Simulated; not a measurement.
# InGaAs2: scans of the energy surface, part 2 of 2

This session takes InGaAs2 and sets out to compute the harmonic modes and freeze in mode 4 at growing amplitude.

DFT r2SCAN, scalar-relativistic, plane waves, PAW. The steps go on from the part before.

## Step 11: At x = 0.075 Å

File input.yaml:

```yaml
crystal:
  lattice:
    - [4.2250012014, 0.0, 0.0]
    - [0.0, 4.2250012014, 0.0]
    - [0.0, 0.0, 5.962148]
  atoms:
    - { symbol: In, position: [0.0, -0.0142450315, 0.5] }
    - { symbol: Ga, position: [0.5, 0.5177514742, 0.0] }
    - { symbol: As, position: [0.5, 0.0150405314, 0.768475] }
    - { symbol: As, position: [0.0, 0.4902703537, 0.231525] }
basis:
  ecutwfc: 500
kpoints:
  mp_grid: { grid: [8, 8, 6] }
hamiltonian:
  xc: r2scan
scf:
  occupations: { method: gaussian, width: 0.03 }
output:
  forces: true
  stress: true
  eigenvalues: true
```

On the command line:

```
$ dft run input.yaml --threads 2 --pin off --max-ram 5120MiB --backend cpu --events-out ev --progress --plain --runs-dir out
```

Standard output, shortened:

```text
[...]
SCF converged after 7 iterations
Free energy (F): -19132.793649 eV
[...]
E sigma→0 (E₀):  -19132.793643 eV
Entropy (-TS):   -0.000011 eV (-0.003 meV/atom)
Fermi energy:    7.091663 eV
[...]
--- Forces (eV/Å), atoms counted from 1 ---
  atom   1  In     0.00000000     0.11817152     0.02782028
  atom   2  Ga     0.00000000    -0.08838132     0.01824806
  atom   3  As     0.00000000    -0.08415597     0.03512787
  atom   4  As     0.00000000     0.05436564    -0.08119406
[...]
--- Stress (GPa, compression-positive) ---
       -2.600183       0.000000       0.000000
        0.000000      -2.533828       0.190632
        0.000000       0.190632      -2.076425
  P = ⅓ Tr σ = -2.4035 GPa (-24.035 kbar)
--- Band table (eV; the first three rows and the last of 130) ---
[...]
```

Run time: 40 s. Hardware: 2 threads of Intel Xeon Platinum 8259CL at 2.50GHz (Skylake/Cascade Lake), shared host; peak memory 0.89 GiB.

## Step 12: At x = 0.025 Å

File input.yaml:

```yaml
crystal:
  lattice:
    - [4.2250012014, 0.0, 0.0]
    - [0.0, 4.2250012014, 0.0]
    - [0.0, 0.0, 5.962148]
  atoms:
    - { symbol: In, position: [0.0, -0.0047483438, 0.5] }
    - { symbol: Ga, position: [0.5, 0.5059171581, 0.0] }
    - { symbol: As, position: [0.5, 0.0050135105, 0.768475] }
    - { symbol: As, position: [0.0, 0.4967567846, 0.231525] }
basis:
  ecutwfc: 500
kpoints:
  mp_grid: { grid: [8, 8, 6] }
hamiltonian:
  xc: r2scan
scf:
  occupations: { method: gaussian, width: 0.03 }
output:
  forces: true
  stress: true
  eigenvalues: true
  write_density: true
  write_potential: true
  elf: true
  volumetric_format: npy
```

On the command line:

```
$ dft run input.yaml --threads 2 --pin off --max-ram 5120MiB --backend cpu --events-out ev --progress --plain --runs-dir out
```

Standard output:

```text
Warning: RAYON_NUM_THREADS=2 ignored (pool sized by the plan → 2); use --threads N
Engine: dft, x86_64-unknown-linux-gnu
[... 5 set-up lines as earlier in the session ...]
  parameter k0 = 0.174
  parameter k1 = 0.065
  parameter a1 = 4.9479
  exchange = r2scan_x(k0 = k0, k1 = k1, a1 = a1)
  correlation = r2scan_c
Crystal: 4 atoms, lattice volume = 106.428 Å³
Basis set: ecut = 500 eV, 2725 PW (Γ), exchange–correlation on 128×128×180 points (64 copies of the dense FFT grid, shifted against one another)
Bands: 34, of which v1, the nominal top of the filled ones, is band 28 counted from 1 (27 counted from 0)
[... 2 set-up lines as earlier in the session ...]
k-points: 130 of 384 (time reversal used)
Non-local potential: In, projectors of the file, l = 0: 2, l = 1: 2, l = 2: 2, l = 3: 2
Non-local potential: Ga, projectors of the file, l = 0: 2, l = 1: 2, l = 2: 3, l = 3: 1
Non-local potential: As, projectors of the file, l = 0: 2, l = 1: 2, l = 2: 3, l = 3: 1
PAW form: soft (Blöchl's): semilocal exchange-correlation on the pseudo side does not see the compensation charge
PAW frozen core: In, regenerated for the run's functional (the file was generated under x = pbe(κ = 0.804, μ = 0.2195149727645171), c = pbe(β = 0.06672455060314922))
PAW frozen core: Ga, regenerated for the run's functional (the file was generated under x = pbe(κ = 0.804, μ = 0.2195149727645171), c = pbe(β = 0.06672455060314922))
PAW frozen core: As, regenerated for the run's functional (the file was generated under x = pbe(κ = 0.804, μ = 0.2195149727645171), c = pbe(β = 0.06672455060314922))
PAW one-centre angular grid: In, 590 points (default); XC on 289 of its mesh's 2783 points in the sphere
PAW one-centre angular grid: Ga, 590 points (default); XC on 160 Gauss nodes
PAW one-centre angular grid: As, 590 points (default); XC on 160 Gauss nodes
Initial density: superposition of atomic densities (neutral atoms: chi_scale 0, normalization atom), corrected by the library's trained network
Initial wavefunctions: pseudopotential atomic-orbital guess
Functional: x = r2scan, c = r2scan; τ floored in thin density (d = 2e-4 eV/Å³)
SCF iter   1: F=—  HF=-19132.791633 eV  |F-HF|=—  |Δ(HF+E_count)|=         —  Δρ=6.87e-3  dr2=2.20e-2  dr2_τ=1.07e-2  ethr=1.77e-3  ⟨swp⟩=6.4  Hψ=18065  notcnv=0
preconditioner: auto → Resta (q_TF=auto, 2.451 Å⁻¹)  ε∞=3.1  [insulator: Δε(μ)=0.029 eV  Ē_g=14.853 eV  σ=0.030 eV  W_gap=0.51  n_scr=28 (ndim 8)  ℏωp=21.6 eV  f_vac=0.110  D(μ)=0.18/eV (n_scr^D=0)  ε∞_Penn≈3.1]
SCF iter   2: F=—  HF=-19132.802742 eV  |F-HF|=—  |Δ(HF+E_count)|=   1.11e-2  Δρ=2.27e-3  dr2=3.70e-3  dr2_τ=1.08e-4  ethr=3.93e-5  ⟨swp⟩=2.3  Hψ=9705  notcnv=0  defer=221
SCF iter   3: F=—  HF=-19132.802812 eV  |F-HF|=—  |Δ(HF+E_count)|=   6.98e-5  Δρ=1.47e-3  dr2=1.33e-3  dr2_τ=1.82e-5  ethr=6.61e-6  ⟨swp⟩=2.4  Hψ=5690  notcnv=0  defer=221
SCF iter   4: F=—  HF=-19132.802999 eV  |F-HF|=—  |Δ(HF+E_count)|=   1.87e-4  Δρ=2.54e-4  dr2=9.16e-5  dr2_τ=1.49e-6  ethr=2.38e-6  ⟨swp⟩=2.1  Hψ=5564  notcnv=0  defer=221
SCF iter   5: F=—  HF=-19132.803020 eV  |F-HF|=—  |Δ(HF+E_count)|=   2.06e-5  Δρ=8.72e-5  dr2=1.13e-5  dr2_τ=1.64e-7  ethr=1.63e-7  ⟨swp⟩=2.0  Hψ=7840  notcnv=0  defer=221
SCF iter   6: F=—  HF=-19132.803023 eV  |F-HF|=—  |Δ(HF+E_count)|=   3.23e-6  Δρ=4.06e-5  dr2=2.43e-6  dr2_τ=3.18e-8  ethr=2.02e-8  ⟨swp⟩=2.0  Hψ=7839  notcnv=0  defer=221
SCF iter   7: F=-19132.803024 eV  HF=-19132.803024 eV  |F-HF|=4.85e-8  |Δ(HF+E_count)|=   1.24e-6  Δρ=7.48e-6  dr2=6.65e-8  dr2_τ=8.80e-10  ethr=1.79e-10  ⟨swp⟩=11.8  Hψ=31392  notcnv=0
SCF 1 converged in 7 iterations: F = -19132.803024 eV  dr2 = 6.65e-8
SCF converged after 7 iterations
Free energy (F): -19132.803024 eV
Harris-Foulkes:  -19132.803024 eV  (|F-HF|=4.85e-8)
Internal energy: -19132.802994 eV  (E = F + TS)
E sigma→0 (E₀):  -19132.803009 eV
Entropy (-TS):   -0.000030 eV (-0.008 meV/atom)
Fermi energy:    7.073796 eV
--- Per-component energies (eV) ---
  E_band       = -698.857877
  E_kinetic    = 562.043059
  E_local      = -7397.662835  (includes V_loc(G=0)·N_el)
  E_nonlocal   = -544.818818
  E_hartree    = 3647.747246
  E_xc         = -409.933133
  E_vxc        = -332.465484  (∫ρ·V_xc dr)
  E_paw        = -9885.462224  (= ΣΔE_a)
  E_vpaw       = -300.681812  (= ΣTr[D̂ρ^β])
  E_aug_tail   = -0.000044  (compensation charges beyond the density's cutoff)
  E_vtau       = 19.241053  (kinetic-family band-sum trace: ∫τ·v_τ [+ j·A + Jᵃ·Aᵃ] dr)
  E_ewald      = -5102.113907
  E_core_change = -2.602340  (= ΣΔE_core)
  E_smearing   = -0.000030  (= −TS)
  E_closure    = -0.000000  (closes the sum)
  Σ components = -19132.803024   (vs F -19132.803024, Δ=0.00e0)
--- Forces (eV/Å), atoms counted from 1 ---
  atom   1  In     0.00000000     0.03861465     0.00333074
  atom   2  Ga     0.00000000    -0.02920187     0.00207547
  atom   3  As     0.00000000    -0.02679552     0.05437706
  atom   4  As     0.00000000     0.01738277    -0.05978276
  max |Σ_I F_I| component: 5.05e-7 eV/Å
--- Stress (GPa, compression-positive) ---
       -2.533792       0.000000       0.000000
        0.000000      -2.527285       0.058916
        0.000000       0.058916      -2.057857
  P = ⅓ Tr σ = -2.3730 GPa (-23.730 kbar)
--- Band table (eV; the first three rows and the last of 130) ---
  k-point 0: bands = ["-28.6298", "-28.6298", "-28.6283", "-28.6278", "-28.6201", "-28.6200", "-28.6144", "-28.6137", "-28.6131", "-28.6128", "-8.2267", "-8.1665", "-8.1664", "-8.1326", "-8.0981", "-7.8563", "-7.7281", "-7.7278", "-7.6602", "-7.6478", "-5.3311", "-3.2059", "0.8471", "4.5669", "4.5681", "6.9440", "7.0292", "7.0386", "7.1057", "8.9209", "9.1599", "11.1674", "11.1760", "11.1924"]
  k-point 1: bands = ["-28.6298", "-28.6298", "-28.6283", "-28.6278", "-28.6201", "-28.6200", "-28.6144", "-28.6137", "-28.6131", "-28.6127", "-8.2252", "-8.1662", "-8.1661", "-8.1325", "-8.0981", "-7.8616", "-7.7287", "-7.7284", "-7.6595", "-7.6479", "-5.2348", "-3.4326", "1.1922", "4.6675", "4.6690", "5.6892", "6.7726", "6.7759", "8.2869", "8.8836", "9.4728", "10.8696", "11.5638", "11.5658"]
  k-point 2: bands = ["-28.6298", "-28.6298", "-28.6283", "-28.6278", "-28.6201", "-28.6200", "-28.6143", "-28.6138", "-28.6131", "-28.6127", "-8.2219", "-8.1655", "-8.1654", "-8.1322", "-8.0981", "-7.8721", "-7.7300", "-7.7298", "-7.6582", "-7.6479", "-4.9610", "-3.9277", "2.0438", "4.3875", "4.9492", "4.9494", "6.2234", "6.2256", "8.9566", "9.2393", "10.0811", "10.3923", "12.4952", "12.4964"]
  k-point 129: bands = ["-28.6305", "-28.6296", "-28.6273", "-28.6269", "-28.6205", "-28.6200", "-28.6145", "-28.6142", "-28.6125", "-28.6121", "-8.2160", "-8.2159", "-8.1396", "-8.1200", "-8.1117", "-7.8210", "-7.8206", "-7.6905", "-7.6842", "-7.6317", "-3.1798", "-3.1797", "0.4224", "1.5494", "3.9122", "3.9858", "4.1059", "4.1061", "11.4819", "11.5902", "11.8341", "11.8370", "12.5117", "12.5122"]
```

Wall time 51 s (2 threads of Intel Xeon Platinum 8259CL at 2.50GHz (Skylake/Cascade Lake), shared host); peak memory 0.89 GiB.

Density in a lattice plane of the grid's cell (edges 4.23 and 5.96 Å, at 0.005 of the third edge), which holds In and As.

Ten even steps from ' ' (0.01 e/Å³) to '@' (28.62 e/Å³):
```
                                    
                                    
                ..::..              
              ::**%%**::            
              ::**@@**::            
              ..::--::..            
                                    
..                                  
--::..                          ..::
==--..                          ..--
--::..                          ..::
..                                  
                                    
                                    
                                    
                                    
                                    
                                    
                                    
                                    
```
Columns run along the first of these edges and rows up along the second, over one cell in 18 and 20 even steps from the bottom left corner. Atoms in the plane (fractional): In at (0.00, 0.50), As at (0.50, 0.77).

ELF in the same plane.

Values, 12 rows by 8 columns:
```
0.02 0.12 0.49 0.63 0.64 0.63 0.49 0.12
0.07 0.33 0.63 0.53 0.22 0.53 0.63 0.33
0.19 0.45 0.72 0.44 0.23 0.44 0.72 0.45
0.23 0.23 0.71 0.68 0.49 0.68 0.71 0.23
0.07 0.20 0.33 0.71 0.66 0.71 0.33 0.20
0.00 0.09 0.22 0.39 0.43 0.39 0.22 0.09
0.07 0.23 0.23 0.16 0.10 0.16 0.23 0.23
0.23 0.21 0.20 0.07 0.02 0.07 0.20 0.21
0.20 0.17 0.09 0.02 0.01 0.02 0.09 0.17
0.07 0.05 0.03 0.02 0.02 0.02 0.03 0.05
0.02 0.02 0.03 0.09 0.16 0.09 0.03 0.02
0.01 0.02 0.16 0.46 0.58 0.46 0.16 0.02
```
Columns run along the first of these edges and rows up along the second, over one cell in 8 and 12 even steps from the bottom left corner. Atoms in the plane (fractional): In at (0.00, 0.50), As at (0.50, 0.77).

Both are smooth fields of the valence electrons: close to the nuclei they are not physical.

Maxima of ELF outside the ion cores: 0.79 on the As–Ga line, 1.1 Å from As; 0.77 on the As–In line, 1.1 Å from As.

## Step 13: Results of the scan

Collected from the runs (energy zero: the undisturbed cell):

```tsv
x (Å)	ΔE (meV/cell)	force along the mode (eV/Å)	pressure (GPa)	gap on the mesh (eV)
-0.200	78.7	0.825	-2.6	0.08
-0.100	18.9	0.384	-2.4	0.09
0.000	0.0	0.000	-2.4	0.06
0.025	1.2	-0.092	-2.4	0.07
0.050	4.6	-0.187	-2.4	0.08
0.075	10.5	-0.284	-2.4	0.09
0.125	29.8	-0.488	-2.5	0.09
0.150	43.3	-0.595	-2.5	0.09
0.175	59.6	-0.707	-2.6	0.09
```

Not run, since symmetry makes them alike: 0.200 repeats -0.200, -0.150 repeats 0.150, 0.100 repeats -0.100, -0.050 repeats 0.050. Energy, pressure and gap are the same there.

## Step 14: Summary of results

The summary covers parts 1 to 2.

```
                                                               quantity                  value
                                                                  modes  12 from 0 to 230 cm⁻¹
                   harmonic wavenumber of the mode (freezing in a mode)                67 cm⁻¹
the same from the force at an amplitude of 0.025 Å (freezing in a mode)                68 cm⁻¹
```

Normal modes: the cell is stable against its own zone-centre modes, which says nothing of other wave vectors. Freezing in a mode: the force at the smallest amplitude gives 68 cm⁻¹ against 67 cm⁻¹ from the phonon run, so the curve is close to a parabola there. The undisturbed cell stays the lowest of the sampled points.
